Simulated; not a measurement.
# V3Sn: which magnetic state does the SCF reach?

Is V3Sn magnetic at this level, in which order, and do all starts find it? Single-point runs from several starts follow. We look at V3Sn: the deposited crystal structure (space group P6_3/mmc), with 8 atoms per cell. Source: COD entry 1527125; the sample's temperature and pressure aren't taken into account.

Method: DFT LDA, PAW, plane waves, scalar-relativistic.

### 1 Starting point

Symmetry: P6_3/mmc, No. 194, hexagonal system. Conventional cell: a = 5.694 Å, b = 5.694 Å, c = 4.555 Å, α = 90.00°, β = 90.00°, γ = 120.00°. V (site symmetry mm2) is surrounded by 8 V at 2.73 to 2.96 Å and 4 Sn at 2.85 Å. Around Sn (site symmetry -6m2) lie 12 V at 2.85 Å.

Coordinates:

```cif
data_structure
_symmetry_space_group_name_H-M 'P6_3/mmc'
_symmetry_Int_Tables_number 194
_cell_length_a 5.6940
_cell_length_b 5.6940
_cell_length_c 4.5550
_cell_angle_alpha 90.000
_cell_angle_beta 90.000
_cell_angle_gamma 120.000
_cell_volume 127.90
loop_
_atom_site_label
_atom_site_type_symbol
_atom_site_symmetry_multiplicity
_atom_site_Wyckoff_symbol
_atom_site_fract_x
_atom_site_fract_y
_atom_site_fract_z
_atom_site_occupancy
V1 V 6 h 0.84000 0.68000 0.25000 1
Sn1 Sn 2 c 0.33333 0.66667 0.25000 1
```

Labels such as Sn8 number the atoms in the order of the input file.

Planned first: parallel moments, plain SCF; opposed moments +-++-+, plain SCF; no spin polarisation; spin on, no moments given (the program may seed its own), plain SCF; opposed moments +---++, plain SCF. What is tried next depends on their ends.

A plain SCF has the search for lower states switched off and ends at the first converged state. Ends within 0.2 meV/atom and 0.1 μB count as one state.

Moments by site are taken inside atomic spheres; the rest lies between them.

### 2 Parallel moments, plain SCF

Input file input.yaml:

```yaml
crystal:
  lattice:
    - [5.69400058, 0.0, 0.0]
    - [-2.84700029, 4.93114916, 0.0]
    - [0.0, 0.0, 4.555]
  atoms:
    - { symbol: V, position: [0.84, 0.68, 0.25], spin: 2.0 }
    - { symbol: V, position: [0.16, 0.84, 0.75], spin: 2.0 }
    - { symbol: V, position: [0.32, 0.16, 0.25], spin: 2.0 }
    - { symbol: V, position: [0.16, 0.32, 0.75], spin: 2.0 }
    - { symbol: V, position: [0.84, 0.16, 0.25], spin: 2.0 }
    - { symbol: V, position: [0.68, 0.84, 0.75], spin: 2.0 }
    - { symbol: Sn, position: [0.33333333, 0.66666667, 0.25] }
    - { symbol: Sn, position: [0.66666667, 0.33333333, 0.75] }
magnetization:
  spin_polarized: true
hamiltonian:
  xc: lda
  pseudopotentials: { kind: paw }
basis:
  ecutwfc: 420
kpoints:
  mp_grid: { grid: [5, 5, 5] }
scf:
  occupations: { method: fermi_dirac, width: 0.1 }
  lower_state_search: "off"
output:
  forces: true
  stress: true
```

What it wrote (excerpt; [...] marks lines left out):

```text
[...]
Pseudopotentials: kind: paw
Pseudopotential: V, paw, valence charge 13, recommended cutoff 420 eV (normal), V.paw
Pseudopotential: Sn, paw, valence charge 14, recommended cutoff 420 eV (normal), Sn.paw
Functional definition: SPW92
[...]
Crystal: 8 atoms, lattice volume = 127.895 Å³
Basis set: ecut = 420 eV, 2535 PW (Γ)
Bands: 71, of which v1, the nominal top of the filled ones, is band 53 counted from 1 (52 counted from 0)
Symmetry: 24 space group operations
Space group: P63/mmc (ITA 194), of the structure as read, at distance tolerance 5.0e-5 Å
Magnetic group: BNS 194.263 (UNI 1493), of the structure as read, at distance tolerance 5.0e-5 Å
k-points: 15 of 125
[...]
Starting moments: Σ|m| = 12 μB on 6 of 8 sites
[...]
SCF iter   1: F=—  HF=-28920.837466 eV  |F-HF|=—  |Δ(HF+E_count)|=         —  Δρ=9.83e-2 (↑9.83e-2 ↓6.39e-2)  dr2=5.28e0  dr2_m=7.19e0  M=5.610 μB ∫|m|=5.815 μB  β_m=0.30  ethr=3.10e-3  ⟨swp⟩=6.0  Hψ=7365  notcnv=0
[...]
spin=Collinear: Kerker preconditioning applied to the charge; magnetization (m = ρ↑ − ρ↓) channel mixes plain (no charge-response kernel on spin).
[...]
spin-set hold released at iteration 10 (site moments contracting): the magnetisation degrees of freedom join the quasi-Newton model from the next iteration; the mixer history was flushed
[...]
SCF iter  19: F=-28921.351797 eV  HF=-28921.351797 eV  |F-HF|=3.82e-10  |Δ(HF+E_count)|=  4.95e-10  Δρ=5.50e-7 (↑3.28e-7 ↓5.50e-7)  dr2=4.34e-10  dr2_m=8.65e-11  M=-0.000 μB ∫|m|=0.000 μB  ethr=1.12e-11  ⟨swp⟩=1.0  Hψ=5684  notcnv=0
WARN: the starting moments were not kept: the SCF closed with an absolute magnetisation of 2.2e-5 μB, where they sum to 12 μB in size (6 sites). That is at most 0.1 of that sum. Measured as dr2_m measures the in/out step, that magnetisation stands 4.7e-11 eV from none, at or under the [...]
SCF converged after 19 iterations
Magnetization: -0.0000 μB (53.0000 up, 53.0000 down)
Absolute magnetization: 0.0000 μB (∫|ρ↑−ρ↓|, with the PAW one-centre terms)
Spin contamination: 0.0000 ħ² per cell (⟨S²⟩ above its minimum at these occupations)
[...]
Free energy (F): -28921.351797 eV
[...]
E sigma→0 (E₀):  -28921.154270 eV
Entropy (-TS):   -0.395055 eV (-49.382 meV/atom)
Fermi energy:    15.074119 eV
[...]
--- Forces (eV/Å), atoms counted from 1 ---
  atom   1  V     -0.00000000     0.96344653     0.00000000
  atom   2  V     -0.83436917     0.48172327     0.00000000
  atom   3  V     -0.83436917    -0.48172327     0.00000000
  atom   4  V      0.00000000    -0.96344653    -0.00000000
  atom   5  V      0.83436917    -0.48172327     0.00000000
  atom   6  V      0.83436917     0.48172327    -0.00000000
  atom   7  Sn     0.00000000     0.00000000     0.00000000
  atom   8  Sn     0.00000000    -0.00000000    -0.00000000
[...]
--- Stress (GPa, compression-positive) ---
      -16.116785       0.000000       0.000000
        0.000000     -16.116785      -0.000000
        0.000000      -0.000000     -14.356328
  P = ⅓ Tr σ = -15.5300 GPa (-155.300 kbar)
```

Wall time 17 s (2 threads of an Arm CPU, shared host); peak memory 0.54 GiB.

The state reached is non-magnetic, no gap on the k-mesh.

### 3 Opposed moments +-++-+, plain SCF

Changes to input.yaml since step 2:

```diff
@@ -7,6 +7,6 @@
     - { symbol: V, position: [0.84, 0.68, 0.25], spin: 2.0 }
-    - { symbol: V, position: [0.16, 0.84, 0.75], spin: 2.0 }
+    - { symbol: V, position: [0.16, 0.84, 0.75], spin: -2.0 }
     - { symbol: V, position: [0.32, 0.16, 0.25], spin: 2.0 }
     - { symbol: V, position: [0.16, 0.32, 0.75], spin: 2.0 }
-    - { symbol: V, position: [0.84, 0.16, 0.25], spin: 2.0 }
+    - { symbol: V, position: [0.84, 0.16, 0.25], spin: -2.0 }
     - { symbol: V, position: [0.68, 0.84, 0.75], spin: 2.0 }
```

What it wrote (excerpt; [...] marks lines left out):

```text
[... 10 lines as in an earlier run ...]
Symmetry: 8 space group operations
Space group: Cmcm (ITA 63), of the structure as read, at distance tolerance 5.0e-5 Å
Magnetic group: BNS 63.457 (UNI 555), of the structure as read, at distance tolerance 5.0e-5 Å
k-points: 27 of 125
[... 8 lines as in an earlier run ...]
Starting moments: Σ|m| = 12 μB on 6 of 8 sites
[... 2 lines as in an earlier run ...]
SCF iter   1: F=—  HF=-28921.599084 eV  |F-HF|=—  |Δ(HF+E_count)|=         —  Δρ=7.80e-2 (↑7.80e-2 ↓5.61e-2)  dr2=5.88e0  dr2_m=4.53e0  M=2.099 μB ∫|m|=7.324 μB  β_m=0.30  ethr=3.10e-3  ⟨swp⟩=6.0  Hψ=13603  notcnv=0
[...]
[... 1 line as in an earlier run ...]
[...]
spin-set hold released at iteration 14 (site moments contracting): the magnetisation degrees of freedom join the quasi-Newton model from the next iteration; the mixer history was flushed
[...]
SCF iter  26: F=-28921.351797 eV  HF=-28921.351797 eV  |F-HF|=3.81e-8  |Δ(HF+E_count)|=   2.83e-9  Δρ=2.25e-6 (↑2.25e-6 ↓2.21e-6)  dr2=4.06e-8  dr2_m=4.25e-11  M=0.000 μB ∫|m|=0.000 μB  ethr=6.87e-12  ⟨swp⟩=1.0  Hψ=10810  notcnv=0
WARN: the starting moments were not kept: the SCF closed with an absolute magnetisation of 2.7e-5 μB, where they sum to 12 μB in size (6 sites). That is at most 0.1 of that sum. Measured as dr2_m measures the in/out step, that magnetisation stands 8.7e-11 eV from none, at or under the [...]
SCF converged after 26 iterations
Magnetization: 0.0000 μB (53.0000 up, 53.0000 down)
Absolute magnetization: 0.0000 μB (∫|ρ↑−ρ↓|, with the PAW one-centre terms)
Spin contamination: 0.0000 ħ² per cell (⟨S²⟩ above its minimum at these occupations)
[...]
Free energy (F): -28921.351797 eV
[...]
E sigma→0 (E₀):  -28921.154270 eV
Entropy (-TS):   -0.395054 eV (-49.382 meV/atom)
Fermi energy:    15.074125 eV
[... 31 lines left out: energy terms, forces, stress ...]
```

Wall time 40 s (2 threads of an Arm CPU, shared host); peak memory 0.66 GiB.

Nothing new: the 26 iterations lead to the state found in step 2 (non-magnetic).

### 4 No spin polarisation

Input file input.yaml:

```yaml
crystal:
  lattice:
    - [5.69400058, 0.0, 0.0]
    - [-2.84700029, 4.93114916, 0.0]
    - [0.0, 0.0, 4.555]
  atoms:
    - { symbol: V, position: [0.84, 0.68, 0.25] }
    - { symbol: V, position: [0.16, 0.84, 0.75] }
    - { symbol: V, position: [0.32, 0.16, 0.25] }
    - { symbol: V, position: [0.16, 0.32, 0.75] }
    - { symbol: V, position: [0.84, 0.16, 0.25] }
    - { symbol: V, position: [0.68, 0.84, 0.75] }
    - { symbol: Sn, position: [0.33333333, 0.66666667, 0.25] }
    - { symbol: Sn, position: [0.66666667, 0.33333333, 0.75] }
hamiltonian:
  xc: lda
  pseudopotentials: { kind: paw }
basis:
  ecutwfc: 420
kpoints:
  mp_grid: { grid: [5, 5, 5] }
scf:
  occupations: { method: fermi_dirac, width: 0.1 }
  lower_state_search: "off"
output:
  forces: true
  stress: true
```

What it wrote (excerpt; [...] marks lines left out):

```text
[... 9 lines as in an earlier run ...]
Bands: 61, of which v1, the nominal top of the filled ones, is band 53 counted from 1 (52 counted from 0)
[... 10 lines as in an earlier run ...]
[...]
[... 2 lines as in an earlier run ...]
SCF iter   1: F=—  HF=-28921.360335 eV  |F-HF|=—  |Δ(HF+E_count)|=         —  Δρ=8.32e-3  dr2=3.57e-2  ethr=1.77e-3  ⟨swp⟩=6.7  Hψ=3229  notcnv=0
[...]
SCF iter   8: F=-28921.351797 eV  HF=-28921.351797 eV  |F-HF|=6.15e-10  |Δ(HF+E_count)|=   2.88e-8  Δρ=1.71e-6  dr2=2.13e-9  ethr=9.43e-11  ⟨swp⟩=4.9  Hψ=2888  notcnv=0
[...]
SCF converged after 8 iterations
Free energy (F): -28921.351797 eV
[...]
E sigma→0 (E₀):  -28921.154272 eV
Entropy (-TS):   -0.395050 eV (-49.381 meV/atom)
Fermi energy:    15.074127 eV
[... 31 lines left out: energy terms, forces, stress ...]
```

It took 3.8 s on 2 threads of an Arm CPU, shared host; peak memory 0.45 GiB.

This is the state of step 2 again (non-magnetic), after 8 iterations.

### 5 Spin on, no moments given (the program may seed its own), plain SCF

Changes to input.yaml since step 4:

```diff
@@ -27 +27,3 @@
   stress: true
+magnetization:
+  spin_polarized: true
```

What it wrote (excerpt; [...] marks lines left out):

```text
band count auto-derived: 70 (N_el = 106.0; filled up to band 53; 64 by the electrons, moments and atoms)
[... 9 lines as in an earlier run ...]
Bands: 70, of which v1, the nominal top of the filled ones, is band 53 counted from 1 (52 counted from 0)
[... 10 lines as in an earlier run ...]
[...]
[... 2 lines as in an earlier run ...]
SCF iter   1: F=—  HF=-28924.711127 eV  |F-HF|=—  |Δ(HF+E_count)|=         —  Δρ=2.91e-2 (↑2.91e-2 ↓2.91e-2)  dr2=1.08e1  dr2_m=0.00e0  M=0.000 μB ∫|m|=0.000 μB  β_m=0.30  ethr=3.10e-3  ⟨swp⟩=5.9  Hψ=3684  notcnv=0
[...]
[... 1 line as in an earlier run ...]
[...]
SCF iter  14: F=-28921.351797 eV  HF=-28921.351797 eV  |F-HF|=4.96e-8  |Δ(HF+E_count)|=   1.02e-7  Δρ=3.48e-6 (↑3.48e-6 ↓3.48e-6)  dr2=5.71e-8  dr2_m=0.00e0  M=0.000 μB ∫|m|=0.000 μB  ethr=9.43e-11  ⟨swp⟩=2.1  Hψ=3672  notcnv=0
[...]
this state was not tested for a lower state beside it, because too few of the mixer's solves of this state at the end of the SCF gave a reading for the test (the SCF was short, the solves that were read can be of a state that the SCF has left, the mixer's history had been emptied shortly [...]
SCF converged after 14 iterations
Magnetization: 0.0000 μB (53.0000 up, 53.0000 down)
Absolute magnetization: 0.0000 μB (∫|ρ↑−ρ↓|)
Spin contamination: 0.0000 ħ² per cell (⟨S²⟩ above its minimum at these occupations)
Per-site moments (μB) at R_I (Å): [(0.0, 1.1274121158181591), (0.0, 1.1274121158181591), (0.0, 1.1274121158181591), (0.0, 1.1274121158181591), (0.0, 1.1274121158181591), (0.0, 1.1274121158181591), (0.0, 1.17466768079838), (0.0, 1.17466768079838)]
Free energy (F): -28921.351797 eV
[...]
E sigma→0 (E₀):  -28921.154268 eV
Entropy (-TS):   -0.395058 eV (-49.382 meV/atom)
Fermi energy:    15.074088 eV
[... 31 lines left out: energy terms, forces, stress ...]
```

It took 11 s on 2 threads of an Arm CPU, shared host; peak memory 0.53 GiB.

Nothing new: the 14 iterations lead to the state found in step 2 (non-magnetic).

### 6 Opposed moments +---++, plain SCF

Input file input.yaml:

```yaml
crystal:
  lattice:
    - [5.69400058, 0.0, 0.0]
    - [-2.84700029, 4.93114916, 0.0]
    - [0.0, 0.0, 4.555]
  atoms:
    - { symbol: V, position: [0.84, 0.68, 0.25], spin: 2.0 }
    - { symbol: V, position: [0.16, 0.84, 0.75], spin: -2.0 }
    - { symbol: V, position: [0.32, 0.16, 0.25], spin: -2.0 }
    - { symbol: V, position: [0.16, 0.32, 0.75], spin: -2.0 }
    - { symbol: V, position: [0.84, 0.16, 0.25], spin: 2.0 }
    - { symbol: V, position: [0.68, 0.84, 0.75], spin: 2.0 }
    - { symbol: Sn, position: [0.33333333, 0.66666667, 0.25] }
    - { symbol: Sn, position: [0.66666667, 0.33333333, 0.75] }
magnetization:
  spin_polarized: true
hamiltonian:
  xc: lda
  pseudopotentials: { kind: paw }
basis:
  ecutwfc: 420
kpoints:
  mp_grid: { grid: [5, 5, 5] }
scf:
  occupations: { method: fermi_dirac, width: 0.1 }
  lower_state_search: "off"
output:
  forces: true
  stress: true
```

What it wrote (excerpt; [...] marks lines left out):

```text
[... 10 lines as in an earlier run ...]
Symmetry: 4 space group operations
Space group: Amm2 (ITA 38), of the structure as read, at distance tolerance 5.0e-5 Å
Magnetic group: BNS 63.460 (UNI 558), of the structure as read, at distance tolerance 5.0e-5 Å
k-points: 27 of 125 (time reversal used)
[... 8 lines as in an earlier run ...]
Starting moments: Σ|m| = 12 μB on 6 of 8 sites
Starting magnetic order: antiferromagnet; an inversion exchanges its spin sublattices: spin-degenerate at every k-point
[... 2 lines as in an earlier run ...]
SCF iter   1: F=—  HF=-28921.350734 eV  |F-HF|=—  |Δ(HF+E_count)|=         —  Δρ=7.23e-2 (↑7.23e-2 ↓7.23e-2)  dr2=5.62e0  dr2_m=5.26e0  M=0.000 μB ∫|m|=6.900 μB  β_m=0.30  ethr=3.10e-3  ⟨swp⟩=5.9  Hψ=13803  notcnv=0
[...]
[... 1 line as in an earlier run ...]
[...]
spin-set hold released at iteration 13 (site moments contracting): the magnetisation degrees of freedom join the quasi-Newton model from the next iteration; the mixer history was flushed
[...]
SCF iter  28: F=-28921.351797 eV  HF=-28921.351797 eV  |F-HF|=7.64e-11  |Δ(HF+E_count)|=   3.20e-9  Δρ=2.53e-7 (↑2.23e-7 ↓2.53e-7)  dr2=1.89e-10  dr2_m=1.71e-11  M=-0.000 μB ∫|m|=0.000 μB  ethr=1.69e-11  ⟨swp⟩=1.0  Hψ=8224  notcnv=0
WARN: the starting moments were not kept: the SCF closed with an absolute magnetisation of 6.1e-6 μB, where they sum to 12 μB in size (6 sites). That is at most 0.1 of that sum. Measured as dr2_m measures the in/out step, that magnetisation stands 5.3e-12 eV from none, at or under the [...]
SCF converged after 28 iterations
Magnetization: -0.0000 μB (53.0000 up, 53.0000 down)
Absolute magnetization: 0.0000 μB (∫|ρ↑−ρ↓|, with the PAW one-centre terms)
Spin contamination: 0.0000 ħ² per cell (⟨S²⟩ above its minimum at these occupations)
[...]
Free energy (F): -28921.351797 eV
[...]
E sigma→0 (E₀):  -28921.154270 eV
Entropy (-TS):   -0.395054 eV (-49.382 meV/atom)
Fermi energy:    15.074124 eV
[... 31 lines left out: energy terms, forces, stress ...]
```

It took 63 s on 2 threads of an Arm CPU, shared host; peak memory 0.63 GiB.

Nothing new: the 28 iterations lead to the state found in step 2 (non-magnetic).

### 7 Parallel moments scaled by 0.2, plain SCF

Input file input.yaml:

```yaml
crystal:
  lattice:
    - [5.69400058, 0.0, 0.0]
    - [-2.84700029, 4.93114916, 0.0]
    - [0.0, 0.0, 4.555]
  atoms:
    - { symbol: V, position: [0.84, 0.68, 0.25], spin: 0.4 }
    - { symbol: V, position: [0.16, 0.84, 0.75], spin: 0.4 }
    - { symbol: V, position: [0.32, 0.16, 0.25], spin: 0.4 }
    - { symbol: V, position: [0.16, 0.32, 0.75], spin: 0.4 }
    - { symbol: V, position: [0.84, 0.16, 0.25], spin: 0.4 }
    - { symbol: V, position: [0.68, 0.84, 0.75], spin: 0.4 }
    - { symbol: Sn, position: [0.33333333, 0.66666667, 0.25] }
    - { symbol: Sn, position: [0.66666667, 0.33333333, 0.75] }
magnetization:
  spin_polarized: true
hamiltonian:
  xc: lda
  pseudopotentials: { kind: paw }
basis:
  ecutwfc: 420
kpoints:
  mp_grid: { grid: [5, 5, 5] }
scf:
  occupations: { method: fermi_dirac, width: 0.1 }
  lower_state_search: "off"
output:
  forces: true
  stress: true
```

What it wrote (excerpt; [...] marks lines left out):

```text
[... 9 lines as in an earlier run ...]
Bands: 66, of which v1, the nominal top of the filled ones, is band 53 counted from 1 (52 counted from 0)
[... 12 lines as in an earlier run ...]
Starting moments: Σ|m| = 2.4 μB on 6 of 8 sites
[... 2 lines as in an earlier run ...]
SCF iter   1: F=—  HF=-28923.407536 eV  |F-HF|=—  |Δ(HF+E_count)|=         —  Δρ=4.20e-2 (↑4.20e-2 ↓2.34e-2)  dr2=6.56e0  dr2_m=2.37e-1  M=1.338 μB ∫|m|=1.368 μB  β_m=0.30  ethr=3.10e-3  ⟨swp⟩=5.9  Hψ=6706  notcnv=0
[...]
[... 1 line as in an earlier run ...]
[...]
spin-set hold released at iteration 12 (site moments contracting): the magnetisation degrees of freedom join the quasi-Newton model from the next iteration; the mixer history was flushed
[...]
SCF iter  20: F=-28921.351797 eV  HF=-28921.351797 eV  |F-HF|=7.64e-11  |Δ(HF+E_count)|=   2.62e-9  Δρ=3.92e-7 (↑2.54e-7 ↓3.92e-7)  dr2=1.02e-10  dr2_m=7.03e-11  M=-0.000 μB ∫|m|=0.000 μB  ethr=1.00e-12  ⟨swp⟩=1.0  Hψ=5942  notcnv=0
WARN: the starting moments were not kept: the SCF closed with an absolute magnetisation of 6.4e-5 μB, where they sum to 2.4 μB in size (6 sites). That is at most 0.1 of that sum. Measured as dr2_m measures the in/out step, that magnetisation stands 4.0e-10 eV from none, at or under the [...]
SCF converged after 20 iterations
Magnetization: -0.0001 μB (53.0000 up, 53.0000 down)
Absolute magnetization: 0.0001 μB (∫|ρ↑−ρ↓|, with the PAW one-centre terms)
Spin contamination: 0.0000 ħ² per cell (⟨S²⟩ above its minimum at these occupations)
[...]
Free energy (F): -28921.351797 eV
[...]
E sigma→0 (E₀):  -28921.154270 eV
Entropy (-TS):   -0.395054 eV (-49.382 meV/atom)
Fermi energy:    15.074124 eV
[... 31 lines left out: energy terms, forces, stress ...]
```

It took 19 s on 2 threads of an Arm CPU, shared host; peak memory 0.53 GiB.

This is the state of step 2 again (non-magnetic), after 20 iterations.

### 8 Moments +---++ scaled by 0.65, plain SCF

Input file input.yaml:

```yaml
crystal:
  lattice:
    - [5.69400058, 0.0, 0.0]
    - [-2.84700029, 4.93114916, 0.0]
    - [0.0, 0.0, 4.555]
  atoms:
    - { symbol: V, position: [0.84, 0.68, 0.25], spin: 1.3 }
    - { symbol: V, position: [0.16, 0.84, 0.75], spin: -1.3 }
    - { symbol: V, position: [0.32, 0.16, 0.25], spin: -1.3 }
    - { symbol: V, position: [0.16, 0.32, 0.75], spin: -1.3 }
    - { symbol: V, position: [0.84, 0.16, 0.25], spin: 1.3 }
    - { symbol: V, position: [0.68, 0.84, 0.75], spin: 1.3 }
    - { symbol: Sn, position: [0.33333333, 0.66666667, 0.25] }
    - { symbol: Sn, position: [0.66666667, 0.33333333, 0.75] }
magnetization:
  spin_polarized: true
hamiltonian:
  xc: lda
  pseudopotentials: { kind: paw }
basis:
  ecutwfc: 420
kpoints:
  mp_grid: { grid: [5, 5, 5] }
scf:
  occupations: { method: fermi_dirac, width: 0.1 }
  lower_state_search: "off"
output:
  forces: true
  stress: true
```

What it wrote (excerpt; [...] marks lines left out):

```text
[... 9 lines as in an earlier run ...]
Bands: 69, of which v1, the nominal top of the filled ones, is band 53 counted from 1 (52 counted from 0)
[... 12 lines as in an earlier run ...]
Starting moments: Σ|m| = 7.8 μB on 6 of 8 sites
Starting magnetic order: antiferromagnet; an inversion exchanges its spin sublattices: spin-degenerate at every k-point
[... 2 lines as in an earlier run ...]
SCF iter   1: F=—  HF=-28922.594470 eV  |F-HF|=—  |Δ(HF+E_count)|=         —  Δρ=5.27e-2 (↑5.27e-2 ↓5.27e-2)  dr2=6.17e0  dr2_m=2.24e0  M=-0.000 μB ∫|m|=4.466 μB  β_m=0.30  ethr=3.10e-3  ⟨swp⟩=6.0  Hψ=13195  notcnv=0
[...]
[... 1 line as in an earlier run ...]
[...]
spin-set hold released at iteration 14 (site moments contracting): the magnetisation degrees of freedom join the quasi-Newton model from the next iteration; the mixer history was flushed
[...]
SCF iter  28: F=-28921.351797 eV  HF=-28921.351797 eV  |F-HF|=4.72e-9  |Δ(HF+E_count)|=  1.75e-10  Δρ=8.70e-7 (↑8.70e-7 ↓7.51e-7)  dr2=5.01e-9  dr2_m=7.43e-11  M=0.000 μB ∫|m|=0.000 μB  ethr=2.42e-12  ⟨swp⟩=1.0  Hψ=8677  notcnv=0
WARN: the starting moments were not kept: the SCF closed with an absolute magnetisation of 8.2e-5 μB, where they sum to 7.8 μB in size (6 sites). That is at most 0.1 of that sum. Measured as dr2_m measures the in/out step, that magnetisation stands 7.4e-10 eV from none, at or under the [...]
SCF converged after 28 iterations
Magnetization: 0.0000 μB (53.0000 up, 53.0000 down)
Absolute magnetization: 0.0001 μB (∫|ρ↑−ρ↓|, with the PAW one-centre terms)
Spin contamination: 0.0000 ħ² per cell (⟨S²⟩ above its minimum at these occupations)
[...]
Free energy (F): -28921.351797 eV
[...]
E sigma→0 (E₀):  -28921.154270 eV
Entropy (-TS):   -0.395054 eV (-49.382 meV/atom)
Fermi energy:    15.074125 eV
[... 31 lines left out: energy terms, forces, stress ...]
```

Run time: 66 s. Hardware: 2 threads of an Arm CPU, shared host; peak memory 0.62 GiB.

The run ends in the same state as step 2 (non-magnetic); it took 28 iterations.

(Part 1 of 2 ends here.)
